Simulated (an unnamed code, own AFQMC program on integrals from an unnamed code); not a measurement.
**ZrF (quartet): quantum Monte Carlo beside coupled cluster at distance Zr1–F2 = 2.286 Å, def2-SVP**

Aim: compute ZrF (quartet) with auxiliary-field quantum Monte Carlo on the same integrals as coupled cluster, and set the energies side by side.

Method: def2-SVP, frozen cores; program: unnamed code, Gaussian basis, and an in-house AFQMC program on its integrals; all values are calculated.

The runs, in order: PBE (unrestricted); r2SCAN (unrestricted); PBE0 (unrestricted); B3LYP (unrestricted); wB97M-V (unrestricted); B2PLYP (unrestricted); CCSD(T) on UHF; CCSDT(Q) on UHF; Phaseless AFQMC, CISD trial on UHF; Phaseless AFQMC, single-determinant trial on UHF; Free-projection AFQMC, CISD trial on UHF.

## Step 1: The geometry

The geometry derives from a PBE0/def2-TZVP stationary point (not a proven minimum). One bond is set to the value named and the two fragments are kept rigid. No spin-orbit coupling is included. Elements past krypton take def2 core potentials.

2 atoms, charge 0, spin multiplicity 4.

Atoms are counted from 1 here; the program's logs count them from 0.

Bond lengths: Zr1–F2 2.286 Å.

## Step 2: PBE (unrestricted)

The input, in.yaml:

```yaml
crystal:
  periodic: [false, false, false]
  atoms:
    - {symbol: Zr, position_ang: [0.000000, 0.000000, 0.000000]}
    - {symbol: F, position_ang: [0.000000, 0.000000, 2.286000]}
basis:
  gaussian: {orbitals: def2-SVP}
magnetization: {spin_polarized: true, initial_magnetization: 3}
hamiltonian: {xc: {name: PBE}}
output: {orbitals: {seedname: orbitals}}
```

Started as:

```
dft run in.yaml --threads 1 --pin off --events-out ev --progress --plain --max-ram 1382MiB
```

Output:

```text
Functional definition: PBE
  name "PBE"
  cite "Perdew, Burke & Ernzerhof, Phys. Rev. Lett. 77, 3865 (1996) doi:10.1103/PhysRevLett.77.3865"
  parent pbe
  parameter kappa = 0.804
  parameter beta = 0.06672455060314922
  exchange = pbe_x(kappa = kappa, mu = beta*pi^2/3)
  correlation = pbe_c(beta = beta)
426 factors; their error is unknown
mean field evaluation 1: about -3987.2884 eV, gradient 2.7e1 eV
mean field evaluation 2: about -3731.4781 eV, gradient 1.9e2 eV
mean field evaluation 4: about -3989.9530 eV, gradient 7.7e0 eV
mean field evaluation 8: about -3990.2898 eV, gradient 1.8e-2 eV
mean field evaluation 16: about -3990.2714 eV, gradient 4.3e-4 eV
mean field evaluation 32: about -3987.2884 eV, gradient 2.7e1 eV
mean field evaluation 64: about -3989.6450 eV, gradient 1.6e-3 eV
mean field evaluation 96: about -3990.1643 eV, gradient 6.1e-2 eV
mean field evaluation 128: about -3990.1720 eV, gradient 2.7e-1 eV
mean field evaluation 160: about -3988.6569 eV, gradient 5.9e0 eV
mean field evaluation 192: about -3989.2658 eV, gradient 1.6e0 eV
mean field -3990.35133475 eV, -146.6427067948 hartree, gradient 1.0e-5 eV, S^2 3.755646; 20 other end points of the search recorded, 0 dependent functions left out
reference -3990.35138054 eV, -146.6427084775 hartree; 12, 9 occupied and 33, 36 virtual orbitals, 426 factors
Total energy: -3990.35138054 eV, -146.6427084775 hartree
```

Run time: 16 s. Hardware: 1 thread of Intel Xeon 6975P-C (Granite Rapids), shared host.

From the report: ⟨S²⟩ of the determinant 3.756 (pure quartet: 3.75).

## Step 3: r2SCAN (unrestricted)

in.yaml: that of step 2 with these lines changed.

```diff
@@ -8,3 +8,2 @@
 magnetization: {spin_polarized: true, initial_magnetization: 3}
-hamiltonian: {xc: {name: PBE}}
-output: {orbitals: {seedname: orbitals}}
+hamiltonian: {xc: {name: r2SCAN}}
```

Launched as before.

Output (excerpt; [...] marks lines left out):

```text
Functional definition: r2SCAN
  name "r2SCAN"
  cite "Furness, Kaplan, Ning, Perdew & Sun, J. Phys. Chem. Lett. 11, 8208 (2020) doi:10.1021/acs.jpclett.0c02405"
  cite "Furness, Kaplan, Ning, Perdew & Sun, J. Phys. Chem. Lett. 11, 9248 (2020) doi:10.1021/acs.jpclett.0c03077"
  parent r2scan
[...]
426 factors; their error is unknown
[...]
mean field -3992.15159822 eV, -146.7088652571 hartree, gradient 2.5e-6 eV, S^2 3.758045; 18 other end points of the search recorded, 0 dependent functions left out
reference -3992.15163949 eV, -146.7088667738 hartree; 12, 9 occupied and 33, 36 virtual orbitals, 426 factors
Total energy: -3992.15163949 eV, -146.7088667738 hartree
```

Wall time 27 s (1 thread of Intel Xeon 6975P-C (Granite Rapids), shared host).

From the report: ⟨S²⟩ of the determinant 3.758 (pure quartet: 3.75).

## Step 4: PBE0 (unrestricted)

in.yaml: that of step 3 with these lines changed.

```diff
@@ -8,2 +8,3 @@
 magnetization: {spin_polarized: true, initial_magnetization: 3}
-hamiltonian: {xc: {name: r2SCAN}}
+hamiltonian: {xc: {name: PBE0}}
+output: {orbitals: {seedname: orbitals}}
```

Same command.

Output (excerpt; [...] marks lines left out):

```text
Functional definition: PBE0
  name "PBE0"
  cite "Adamo & Barone, J. Chem. Phys. 110, 6158 (1999) doi:10.1063/1.478522"
  cite "Perdew, Burke & Ernzerhof, Phys. Rev. Lett. 77, 3865 (1996) doi:10.1103/PhysRevLett.77.3865"
  parent pbe
[...]
456 factors; integrals over basis functions are off by at most 5.8e-4 eV
[...]
mean field -3989.65745503 eV, -146.6172071855 hartree, gradient 1.7e-5 eV, S^2 3.753895; 8 other end points of the search recorded, 0 dependent functions left out
reference -3989.65749036 eV, -146.6172084837 hartree; 12, 9 occupied and 33, 36 virtual orbitals, 456 factors
Total energy: -3989.65749036 eV, -146.6172084837 hartree
```

It took 4.8 s on 1 thread of Intel Xeon 6975P-C (Granite Rapids), shared host.

From the report: ⟨S²⟩ of the determinant 3.754 (pure quartet: 3.75).

## Step 5: B3LYP (unrestricted)

in.yaml: that of step 4 with these lines changed.

```diff
@@ -8,3 +8,2 @@
 magnetization: {spin_polarized: true, initial_magnetization: 3}
-hamiltonian: {xc: {name: PBE0}}
-output: {orbitals: {seedname: orbitals}}
+hamiltonian: {xc: {name: B3LYP}}
```

Same command.

Output (excerpt; [...] marks lines left out):

```text
Functional definition: B3LYP
  name "B3LYP"
  cite "Stephens, Devlin, Chabalowski & Frisch, J. Phys. Chem. 98, 11623 (1994) doi:10.1021/j100096a001"
  cite "Becke, Phys. Rev. A 38, 3098 (1988) doi:10.1103/PhysRevA.38.3098"
  cite "Lee, Yang & Parr, Phys. Rev. B 37, 785 (1988) doi:10.1103/PhysRevB.37.785"
  cite "Vosko, Wilk & Nusair, Can. J. Phys. 58, 1200 (1980) doi:10.1139/p80-159"
[...]
456 factors; integrals over basis functions are off by at most 5.8e-4 eV
[...]
mean field -3993.00234063 eV, -146.7401294638 hartree, gradient 6.7e-6 eV, S^2 3.751995; 7 other end points of the search recorded, 0 dependent functions left out
reference -3993.00253690 eV, -146.7401366768 hartree; 12, 9 occupied and 33, 36 virtual orbitals, 456 factors
Total energy: -3993.00253690 eV, -146.7401366768 hartree
```

It took 3.6 s on 1 thread of Intel Xeon 6975P-C (Granite Rapids), shared host.

From the report: ⟨S²⟩ of the determinant 3.752 (pure quartet: 3.75).

## Step 6: wB97M-V (unrestricted)

in.yaml: that of step 5 with these lines changed.

```diff
@@ -8,2 +8,3 @@
 magnetization: {spin_polarized: true, initial_magnetization: 3}
-hamiltonian: {xc: {name: B3LYP}}
+hamiltonian: {xc: {name: wB97M-V}}
+output: {orbitals: {seedname: orbitals}}
```

Launched as before.

Output (excerpt; [...] marks lines left out):

```text
Functional definition: wB97M-V
  name "wB97M-V"
  cite "Mardirossian & Head-Gordon, J. Chem. Phys. 144, 214110 (2016) doi:10.1063/1.4952647"
  cite "Becke, J. Chem. Phys. 107, 8554 (1997) doi:10.1063/1.475007"
  cite "Vydrov & Van Voorhis, J. Chem. Phys. 133, 244103 (2010) doi:10.1063/1.3521275"
  # Of w^i u^j: cxij and so on, Table III.
[...]
  gx(w, u) = 1 - cx + cx01*u + cx10*w
  gss(w, u) = css00 + css04*u^4 + css10*w + css20*w^2 + css43*w^4*u^3
  gos(w, u) = cos00 + cos10*w + (cos20 + cos21*u)*w^2 + (cos60 + cos61*u)*w^6
[...]
      + integral(e_c_pw_mod_opposite_spin*gos(b97_w_opposite, b97_u_opposite)) + vv10(b, c)
456 factors; integrals over basis functions are off by at most 5.8e-4 eV
110 factors; integrals over basis functions are off by at most 7.3e-5 eV
[...]
mean field -3989.46333337 eV, -146.6100733461 hartree, gradient 6.1e-6 eV, S^2 3.752159; 6 other end points of the search recorded, 0 dependent functions left out
reference -3989.46337752 eV, -146.6100749684 hartree; 12, 9 occupied and 33, 36 virtual orbitals, 456 factors
Total energy: -3989.46337752 eV, -146.6100749684 hartree
```

It took 15 s on 1 thread of Intel Xeon 6975P-C (Granite Rapids), shared host; peak memory 0.27 GiB.

From the report: ⟨S²⟩ of the determinant 3.752 (pure quartet: 3.75).

## Step 7: B2PLYP (unrestricted)

in.yaml: that of step 6 with these lines changed.

```diff
@@ -8,3 +8,3 @@
 magnetization: {spin_polarized: true, initial_magnetization: 3}
-hamiltonian: {xc: {name: wB97M-V}}
-output: {orbitals: {seedname: orbitals}}
+hamiltonian: {xc: {name: B2PLYP}}
+correlation: {electrons: outside_noble_gas}
```

Launched as before.

Output (excerpt; [...] marks lines left out):

```text
Functional definition: B2PLYP
  name "B2PLYP"
  cite "Grimme, J. Chem. Phys. 124, 034108 (2006) doi:10.1063/1.2148954"
  cite "Becke, Phys. Rev. A 38, 3098 (1988) doi:10.1103/PhysRevA.38.3098"
  cite "Lee, Yang & Parr, Phys. Rev. B 37, 785 (1988) doi:10.1103/PhysRevB.37.785"
[...]
456 factors; integrals over basis functions are off by at most 5.8e-4 eV
[...]
mean field -3984.16632245 eV, -146.4154117852 hartree, gradient 1.8e-6 eV, S^2 3.752399; 9 other end points of the search recorded, 0 dependent functions left out
5 core orbitals not correlated: weight in the atoms' cores, before any rotation towards them, 0.985 or more for the frozen orbitals, at most 0.014 for the correlated occupied ones
reference -3984.16644597 eV, -146.4154163242 hartree; 7, 4 occupied and 33, 36 virtual orbitals, 456 factors
second order -7.66214750 eV of doubles, -0.00000000 eV of singles
Total energy: -3986.23522579 eV, -146.4914425805 hartree
```

Run time: 9 s. Hardware: 1 thread of Intel Xeon 6975P-C (Granite Rapids), shared host.

From the report: ⟨S²⟩ of the determinant 3.752 (pure quartet: 3.75).

## Step 8: CCSD(T) on UHF

in.yaml: that of step 7 with these lines changed.

```diff
@@ -8,3 +8,2 @@
 magnetization: {spin_polarized: true, initial_magnetization: 3}
-hamiltonian: {xc: {name: B2PLYP}}
-correlation: {electrons: outside_noble_gas}
+correlation: {method: ccsd_t, electrons: outside_noble_gas, hamiltonian_folder: ham}
```

The command is unchanged.

Output (excerpt; [...] marks lines left out):

```text
Functional definition: HF
  name "HF"
  cite "Fock, Z. Phys. 61, 126 (1930) doi:10.1007/BF01340294"
  parent pbe
[...]
456 factors; integrals over basis functions are off by at most 5.8e-4 eV
[...]
mean field -3969.04858955 eV, -145.8598453480 hartree, gradient 4.6e-6 eV, S^2 3.754702; 37 other end points of the search recorded, 0 dependent functions left out
determinant -3969.04858955 eV, -145.8598453480 hartree, with singles and doubles -3975.23793987 eV, -146.0872997772 hartree
determinant -3968.95244746 eV, -145.8563121915 hartree, with singles and doubles -3975.12743756 eV, -146.0832388921 hartree
determinant -3968.85777412 eV, -145.8528330104 hartree, with singles and doubles -3975.09362264 eV, -146.0819962169 hartree
determinant -3968.73395315 eV, -145.8482826739 hartree, with singles and doubles -3975.10360385 eV, -146.0823630195 hartree
[...]
determinant -3968.95244746 eV, -145.8563121915 hartree, with singles and doubles -3975.14275183 eV, -146.0838016812 hartree
determinant -3968.85777412 eV, -145.8528330104 hartree, with singles and doubles -3975.12594347 eV, -146.0831839855 hartree
determinant -3968.73395315 eV, -145.8482826739 hartree, with singles and doubles -3975.15372570 eV, -146.0842049636 hartree
determinant -3968.64583875 eV, -145.8450445292 hartree, with singles and doubles -3974.78417022 eV, -146.0706240500 hartree
5 core orbitals not correlated: weight in the atoms' cores, before any rotation towards them, 0.946 or more for the frozen orbitals, at most 0.053 for the correlated occupied ones
reference -3969.04858955 eV, -145.8598453480 hartree; 7, 4 occupied and 33, 36 virtual orbitals, 456 factors
second order -6.06626532 eV of doubles, -0.00000000 eV of singles
cycle   1  -6.19530192 eV  change   -3.4e-9 eV  update   4.1e-6
perturbative correction -0.12440384 eV, -0.0045717568 hartree
Total energy: -3975.36829531 eV, -146.0920902512 hartree
```

It took 25 s on 1 thread of Intel Xeon 6975P-C (Granite Rapids), shared host.

From the report: ⟨S²⟩ of the determinant 3.755 (pure quartet: 3.75); correlation -6.3197 eV; T1 0.032; largest double amplitude 0.04.

This run also writes the integrals to the folder ham.

(Part 1 of 2 ends here.)
